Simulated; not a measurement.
# NbC: stress in a strained cell

NbC is deformed so: zz strain of -1 %. What stress and forces result, by LAPW, PAW and all-electron datasets made for the crystal?

Program: an electronic-structure code. Level of theory: DFT PBEsol, scalar-relativistic. These are calculated values, not measurements.

## 1. The structure to begin with

Symmetry: Fm-3m, No. 225, cubic system. Conventional cell: a = 4.400 Å, b = 4.400 Å, c = 4.400 Å, α = 90.00°, β = 90.00°, γ = 90.00°. Around Nb (site symmetry m-3m) lie 6 C at 2.20 Å. Around C (site symmetry m-3m) lie 6 Nb at 2.20 Å.

Structure file:

```cif
data_structure
_symmetry_space_group_name_H-M 'P 1'
_symmetry_Int_Tables_number 1
_cell_length_a 3.1113
_cell_length_b 3.1113
_cell_length_c 3.1113
_cell_angle_alpha 60.000
_cell_angle_beta 60.000
_cell_angle_gamma 60.000
_cell_volume 21.30
loop_
_atom_site_label
_atom_site_type_symbol
_atom_site_fract_x
_atom_site_fract_y
_atom_site_fract_z
_atom_site_occupancy
Nb1 Nb 0.00000 0.00000 0.00000 1
C1 C 0.50000 0.50000 0.50000 1
```

Atoms are numbered in the order of the input: Nb1, C2.

## 2. The deformed structure

Space group Fm-3m before, I4/mmm after.

## 3. Full-potential LAPW

File input.yaml:

```yaml
crystal:
  lattice:
    - [0.0, 2.2, 2.178]
    - [2.2, 0.0, 2.178]
    - [2.2, 2.2, 0.0]
  atoms:
    - { symbol: Nb, position: [0.0, 0.0, 0.0] }
    - { symbol: C, position: [0.5, 0.5, 0.5] }
kpoints:
  mp_grid: { grid: [14, 14, 14] }
  band_path:
    path:
      - [0.0, 0.0, 0.0]
      - [0.0, 0.5, 0.5]
      - [0.25, 0.75, 0.5]
      - [0.0, 0.5, 0.0]
      - [0.0, 0.0, 0.0]
      - [0.5, 0.5, 0.0]
      - [0.3775380063, 0.6224619937, 0.0]
      - [-0.3775380063, 0.3775380063, 0.0]
      - [0.0, 0.0, 0.0]
    npoints: 5
scf:
  occupations: { method: fermi_dirac, width: 0.08 }
hamiltonian:
  xc: pbesol
  pseudopotentials: { kind: all_electron, lapw: { basis_error: 0.00025 } }
output:
  forces: true
  stress: true
  eigenvalues: true
```

Command:

```
dft run input.yaml --threads 1 --pin off --max-ram 3072MiB --backend cpu --events-out ev --progress --plain --runs-dir out
```

Standard output:

```text
LAPW: plane waves up to 9.607 Å⁻¹, error target 2.5e-4 eV per atom; small_component_spin mean_spin; C in spheres of 0.964 Å, 6 of its electrons in bands, Dirac shells []; Nb in spheres of 1.214 Å, 31 of its electrons in bands, Dirac shells []
Engine: dft
Pseudopotentials: kind: all_electron
Pseudopotential: Nb, LAPW, valence charge 31, Koelling and Harmon's equation, gaussian nucleus
Pseudopotential: C, LAPW, valence charge 6, Koelling and Harmon's equation, gaussian nucleus
Functional definition: PBEsol
  exchange = pbesol_x
  correlation = pbesol_c
Crystal: 2 atoms, lattice volume = 21.083 Å³
Basis set: ecut = 351.6102197946747 eV, 331 PW (Γ), exchange–correlation at level 2
Bands: 23, of which v1, the nominal top of the filled ones, is band 19 counted from 1 (18 counted from 0)
Symmetry: 16 space group operations
Space group: I4/mmm (ITA 139), of the structure as read, at distance tolerance 2.8e-5 Å
k-points: 244 of 2744
Non-local potential: Nb, projectors of the file, none
Non-local potential: C, projectors of the file, none
Initial density: superposition of atomic densities (chi_scale 0.1, normalization cell, long waves kept (reshape's long-wave potential 0.00 eV rms))
Initial wavefunctions: plane waves of lowest kinetic energy (no species holds an atomic orbital)
Functional: x = pbesol(κ = 0.804, μ = 0.12345679012345678), c = pbesol(β = 0.046)
iter 1 solved again at ethr=2.42e-2 eV; its pass at ethr=1.00e-1 eV (dr2=8.96e0 eV) is discarded
SCF iter   1: F=—  HF=-104926.293544 eV  |F-HF|=—  |Δ(HF+E_count)|=         —  Δρ=1.83e-1  dr2=8.95e0  ethr=2.42e-2  ⟨swp⟩=2.0  Hψ=35937  notcnv=0
preconditioner: auto → Kerker (q_TF=auto, 2.996 Å⁻¹)  [metal: Δε(μ)=0.009 eV  Ē_g=20.501 eV  σ=0.080 eV  W_gap=0.03  n_scr=14 (ndim 8)  ℏωp=31.3 eV  f_vac=0.000  D(μ)=0.71/eV (n_scr^D=0)]
iter 2 solved again at ethr=6.78e-4 eV; its pass at ethr=2.42e-2 eV (dr2=2.51e-1 eV) is discarded
SCF iter   2: F=—  HF=-104922.784364 eV  |F-HF|=—  |Δ(HF+E_count)|=    3.51e0  Δρ=3.38e-2  dr2=2.51e-1  ethr=6.78e-4  ⟨swp⟩=2.1  Hψ=62610  notcnv=0
automatic band count: the SCF goes on with 27 bands, as 23 were too few: the levels above may hold too much charge
SCF iter   3: F=—  HF=-104922.775511 eV  |F-HF|=—  |Δ(HF+E_count)|=         —  Δρ=3.57e-2  dr2=3.63e-1  ethr=6.78e-4  ⟨swp⟩=2.0  Hψ=19708  notcnv=0  defer=1
the basis was enlarged: its passes take 231.8 KiB over the memory plan, 1 of 1 planned eigensolver slots
SCF iter   4: F=—  HF=-104922.736963 eV  |F-HF|=—  |Δ(HF+E_count)|=   3.85e-2  Δρ=6.21e-3  dr2=6.15e-3  ethr=6.78e-4  ⟨swp⟩=2.0  Hψ=18719  notcnv=0
SCF iter   5: F=—  HF=-104922.730588 eV  |F-HF|=—  |Δ(HF+E_count)|=   6.37e-3  Δρ=2.53e-3  dr2=1.29e-3  ethr=1.66e-5  ⟨swp⟩=2.0  Hψ=18272  notcnv=0
SCF iter   6: F=—  HF=-104922.730338 eV  |F-HF|=—  |Δ(HF+E_count)|=   2.50e-4  Δρ=1.10e-3  dr2=3.01e-4  ethr=3.50e-6  ⟨swp⟩=2.0  Hψ=18270  notcnv=0
SCF iter   7: F=—  HF=-104922.730293 eV  |F-HF|=—  |Δ(HF+E_count)|=   4.50e-5  Δρ=2.53e-4  dr2=1.32e-5  ethr=8.13e-7  ⟨swp⟩=2.0  Hψ=18270  notcnv=0
SCF iter   8: F=—  HF=-104922.730288 eV  |F-HF|=—  |Δ(HF+E_count)|=   4.94e-6  Δρ=5.85e-5  dr2=7.14e-7  ethr=3.57e-8  ⟨swp⟩=2.0  Hψ=18270  notcnv=0
SCF iter   9: F=—  HF=-104922.730288 eV  |F-HF|=—  |Δ(HF+E_count)|=   3.21e-7  Δρ=2.49e-5  dr2=1.52e-7  ethr=1.93e-9  ⟨swp⟩=2.0  Hψ=18270  notcnv=0
SCF iter  10: F=-104922.730288 eV  HF=-104922.730288 eV  |F-HF|=3.96e-9  |Δ(HF+E_count)|=   4.69e-8  Δρ=5.48e-6  dr2=6.46e-9  ethr=4.12e-10  ⟨swp⟩=2.0  Hψ=18270  notcnv=0
SCF 1 converged in 10 iterations: F = -104922.730288 eV  dr2 = 6.46e-9
NSCF: frozen V_eff on 41 k-points
SCF converged after 10 iterations
Free energy (F): -104922.730288 eV
Harris-Foulkes:  -104922.730288 eV  (|F-HF|=3.96e-9)
Internal energy: -104922.716619 eV  (E = F + TS)
E sigma→0 (E₀):  -104922.723453 eV
Entropy (-TS):   -0.013669 eV (-6.835 meV/atom)
Fermi energy:    21.862677 eV
--- Per-component energies (eV) ---
  E_band       = -4936.741925
  E_kinetic    = 108508.530993
  E_xc         = -3327.128238
  E_electrostatic = -210104.119374  (all electrons and nuclei)
  E_smearing   = -0.013669  (= −TS)
  E_closure    = 0.000000  (closes the sum)
  E_atoms      = -104900.971647  (free atoms, spherical and without spin; not in F)
  Σ components = -104922.730288   (vs F -104922.730288, Δ=0.00e0)
  Basis errors (estimates in eV, not in F): energy 8.9e-5 per atom: plane waves 8.4e-5 (4.8e-5 summed), levels above the bands 8.0e-94, relativity 9.9e-9, radial functions 4.9e-6, core shells 5.1e-13; eigenvalues (radial functions only) 4.6e-6; not estimated: angular momenta, meshes, grids; target (lapw.basis_error) 2.5e-4; muffin-tin radii C 0.964 Å, Nb 1.214 Å
--- Forces (eV/Å), atoms counted from 1 ---
  atom   1  Nb     0.00000000    -0.00000000     0.00000000
  atom   2  C      0.00000000     0.00000000     0.00000000
  max |Σ_I F_I| component: 1.18e-30 eV/Å
--- Stress (GPa, compression-positive) ---
       13.023009       0.000000       0.000000
        0.000000      13.023009       0.000000
        0.000000       0.000000      20.306313
  P = ⅓ Tr σ = 15.4508 GPa (154.508 kbar)
--- Band table (eV; the first three rows and the last of 244) ---
  k-point 0: bands = ["-413.4062", "-321.5456", "-321.5456", "-321.5416", "-242.4920", "-171.4112", "-171.4088", "-171.4085", "-171.4085", "-171.4046", "-33.6859", "-9.3857", "-9.3850", "-9.3850", "8.1138", "20.3487", "20.3487", "20.4656", "21.5410", "21.5410", "21.6095", "22.1614", "22.2755", "30.1436", "31.6866", "44.9265", "45.1744"]
  k-point 1: bands = ["-413.4062", "-321.5456", "-321.5456", "-321.5416", "-242.4920", "-171.4112", "-171.4088", "-171.4085", "-171.4085", "-171.4046", "-33.6790", "-9.4414", "-9.3905", "-9.3901", "8.2564", "19.7859", "20.0913", "20.1754", "20.8981", "20.9401", "21.9105", "23.3409", "23.4525", "30.3771", "32.0317", "43.9258", "44.4243"]
  k-point 2: bands = ["-413.4062", "-321.5456", "-321.5456", "-321.5416", "-242.4920", "-171.4112", "-171.4088", "-171.4085", "-171.4085", "-171.4046", "-33.6597", "-9.5959", "-9.4056", "-9.4029", "8.6654", "18.6993", "19.1058", "19.1690", "21.1152", "21.1519", "22.3628", "24.9267", "25.0566", "30.9473", "32.9552", "42.0715", "42.7869"]
  k-point 243: bands = ["-413.4062", "-321.5456", "-321.5456", "-321.5416", "-242.4920", "-171.4112", "-171.4088", "-171.4085", "-171.4085", "-171.4046", "-33.4943", "-10.3049", "-9.7516", "-9.7516", "9.3947", "17.2688", "18.0824", "20.4761", "20.4761", "24.0311", "25.3986", "25.3986", "29.1558", "32.5731", "34.2538", "40.5095", "40.5988"]
```

It took 50 s on 1 thread of Intel Xeon Platinum 8488C (Sapphire Rapids), shared host; peak memory 0.88 GiB.

In short: pressure 15.45 GPa; no gap.

## 4. PAW on the default files

File input.yaml:

```yaml
crystal:
  lattice:
    - [0.0, 2.2, 2.178]
    - [2.2, 0.0, 2.178]
    - [2.2, 2.2, 0.0]
  atoms:
    - { symbol: Nb, position: [0.0, 0.0, 0.0] }
    - { symbol: C, position: [0.5, 0.5, 0.5] }
kpoints:
  mp_grid: { grid: [14, 14, 14] }
scf:
  occupations: { method: fermi_dirac, width: 0.08 }
hamiltonian:
  xc: pbesol
  pseudopotentials: { kind: paw }
output:
  forces: true
  stress: true
  eigenvalues: true
  efg: { contact_densities: true }
```

Command:

```
dft run input.yaml --threads 1 --pin off --max-ram 3072MiB --backend cpu --events-out ev --progress --plain --runs-dir out
```

Standard output:

```text
Nb: output.efg is read without spin–orbit coupling, which moves field gradients at and beside such atoms by some per cent and up to a factor of two; PAW files take it under magnetization.noncollinear and magnetization.spin_orbit
Engine: dft
Pseudopotentials: kind: paw
Pseudopotential: Nb, paw, valence charge 13, recommended cutoff 420 eV (normal)
Pseudopotential: C, paw, valence charge 4, recommended cutoff 420 eV (normal)
Functional definition: PBEsol
  exchange = pbesol_x
  correlation = pbesol_c
Crystal: 2 atoms, lattice volume = 21.083 Å³
Basis set: ecut = 420 eV, 411 PW (Γ), exchange–correlation on 48×48×48 points (8 copies of the dense FFT grid, shifted against one another)
Bands: 13, of which v1, the nominal top of the filled ones, is band 9 counted from 1 (8 counted from 0)
Symmetry: 16 space group operations
Space group: I4/mmm (ITA 139), of the structure as read, at distance tolerance 2.8e-5 Å
k-points: 244 of 2744
Non-local potential: Nb, projectors of the file, l = 0: 3, l = 1: 2, l = 2: 2, l = 3: 1
Non-local potential: C, projectors of the file, l = 0: 2, l = 1: 2, l = 2: 1
PAW form: soft (Blöchl's): semilocal exchange-correlation on the pseudo side does not see the compensation charge
PAW frozen core: Nb, regenerated for the run's functional, and the local potential with it (the file was generated under x = pbe(κ = 0.804, μ = 0.2195149727645171), c = pbe(β = 0.06672455060314922))
PAW frozen core: C, regenerated for the run's functional, and the local potential with it (the file was generated under x = pbe(κ = 0.804, μ = 0.2195149727645171), c = pbe(β = 0.06672455060314922))
PAW one-centre angular grid: Nb, 590 points (default); XC on 64 Gauss nodes
PAW one-centre angular grid: C, 110 points (default); XC on 64 Gauss nodes
Initial density: superposition of atomic densities (neutral atoms: chi_scale 0, normalization atom), corrected by the library's trained network
Initial wavefunctions: pseudopotential atomic-orbital guess
Functional: x = pbesol(κ = 0.804, μ = 0.12345679012345678), c = pbesol(β = 0.046)
SCF iter   1: F=—  HF=-4743.349209 eV  |F-HF|=—  |Δ(HF+E_count)|=         —  Δρ=6.49e-3  dr2=8.80e-3  ethr=1.77e-3  ⟨swp⟩=5.1  Hψ=37864  notcnv=0  defer=42
automatic band count: the SCF goes on with 17 bands, as 13 were too few: the levels above may hold too much charge
preconditioner: auto → none  [metal: Δε(μ)=0.060 eV  Ē_g=14.578 eV  σ=0.080 eV  W_gap=0.18  n_scr=8 (ndim 8)  ℏωp=24.3 eV  f_vac=0.000  D(μ)=0.63/eV (n_scr^D=0)  sad-step TF]
SCF iter   2: F=—  HF=-4743.347814 eV  |F-HF|=—  |Δ(HF+E_count)|=   1.39e-3  Δρ=4.31e-3  dr2=4.22e-3  ethr=5.17e-5  ⟨swp⟩=1.0  Hψ=6100  notcnv=0  defer=50
SCF iter   3: F=—  HF=-4743.346782 eV  |F-HF|=—  |Δ(HF+E_count)|=   1.03e-3  Δρ=5.00e-4  dr2=3.76e-5  ethr=2.48e-5  ⟨swp⟩=1.9  Hψ=4111  notcnv=0  defer=51
SCF iter   4: F=—  HF=-4743.346769 eV  |F-HF|=—  |Δ(HF+E_count)|=   1.28e-5  Δρ=9.11e-5  dr2=1.24e-6  ethr=2.21e-7  ⟨swp⟩=2.5  Hψ=5503  notcnv=0  defer=51
iter 5 did not close the SCF: its close was put off for the readings that it lacked (scf_convergence_deferred on its scf_iter line)
SCF iter   5: F=-4743.346769 eV  HF=-4743.346769 eV  |F-HF|=9.74e-9  |Δ(HF+E_count)|=   1.05e-7  Δρ=1.01e-5  dr2=1.56e-8  ethr=7.30e-9  ⟨swp⟩=1.9  Hψ=4036  notcnv=0  defer=51
SCF iter   6: F=-4743.346769 eV  HF=-4743.346769 eV  |F-HF|=2.73e-11  |Δ(HF+E_count)|=   4.68e-9  Δρ=1.17e-6  dr2=1.14e-10  ethr=9.18e-11  ⟨swp⟩=4.8  Hψ=15830  notcnv=0
SCF 1 converged in 6 iterations: F = -4743.346769 eV  dr2 = 1.14e-10
SCF converged after 6 iterations
Free energy (F): -4743.346769 eV
Harris-Foulkes:  -4743.346769 eV  (|F-HF|=2.73e-11)
Internal energy: -4743.333090 eV  (E = F + TS)
E sigma→0 (E₀):  -4743.339929 eV
Entropy (-TS):   -0.013679 eV (-6.839 meV/atom)
Fermi energy:    19.937613 eV
--- Per-component energies (eV) ---
  E_band       = -14.336121
  E_kinetic    = 489.027208
  E_local      = -665.965430  (includes V_loc(G=0)·N_el)
  E_nonlocal   = 145.988197
  E_hartree    = 203.372365
  E_xc         = -225.211533
  E_vxc        = -275.838665  (∫ρ·V_xc dr)
  E_paw        = -3112.131103  (= ΣΔE_a)
  E_vpaw       = -114.292008  (= ΣTr[D̂ρ^β])
  E_aug_tail   = 0.000011  (compensation charges beyond the density's cutoff)
  E_ewald      = -1578.622615
  E_core_change = 0.209809  (= ΣΔE_core)
  E_smearing   = -0.013679  (= −TS)
  E_closure    = 0.000000  (closes the sum)
  Σ components = -4743.346769   (vs F -4743.346769, Δ=0.00e0)
--- Forces (eV/Å), atoms counted from 1 ---
  atom   1  Nb    -0.00000000     0.00000000    -0.00000000
  atom   2  C      0.00000000    -0.00000000    -0.00000000
  max |Σ_I F_I| component: 2.96e-30 eV/Å
--- Stress (GPa, compression-positive) ---
       13.079182       0.000000       0.000000
        0.000000      13.079182       0.000000
        0.000000       0.000000      20.368530
  P = ⅓ Tr σ = 15.5090 GPa (155.090 kbar)
--- PAW observables at the nuclei: V_zz in 10²¹ V/m², potentials from the cell's mean, atoms counted from 1 ---
  atom   1  Nb V_zz =    -1.965152   η = 0.0000   by run symmetry: allowed
            electrostatic potential = -6145.954379 V   contact ρ = 540034.167653 e/Å³
  atom   2  C  V_zz =    -0.154043   η = 0.0000   by run symmetry: allowed
            electrostatic potential = -427.684201 V   contact ρ = 862.188955 e/Å³
--- Band table (eV; the first three rows and the last of 244) ---
  k-point 0: bands = ["-35.6099", "-11.3143", "-11.3135", "-11.3135", "6.1886", "18.4242", "18.4242", "18.5410", "19.6170", "19.6170", "19.6855", "20.2389", "20.3532", "28.2031", "29.7572", "42.9955", "43.2437"]
  k-point 1: bands = ["-35.6030", "-11.3698", "-11.3189", "-11.3186", "6.3312", "17.8615", "18.1670", "18.2511", "18.9742", "19.0162", "19.9866", "21.4177", "21.5294", "28.4370", "30.1021", "41.9954", "42.4945"]
  k-point 2: bands = ["-35.5837", "-11.5243", "-11.3339", "-11.3313", "6.7404", "16.7747", "17.1816", "17.2448", "19.1908", "19.2274", "20.4390", "23.0030", "23.1331", "29.0082", "31.0251", "40.1393", "40.8580"]
  k-point 243: bands = ["-35.4180", "-12.2331", "-11.6799", "-11.6799", "7.4709", "15.3458", "16.1573", "18.5514", "18.5514", "22.1080", "23.4717", "23.4717", "27.2271", "30.6455", "32.3266", "38.5806", "38.6702"]
```

It took 5.7 s on 1 thread of Intel Xeon Platinum 8488C (Sapphire Rapids), shared host; peak memory 0.44 GiB.

Result: pressure 15.51 GPa; no gap; Vzz Nb1 -1.97 (η = 0.00), C2 -0.15 (η = 0.00) (10²¹ V/m²).

[end of part 1 of 2]
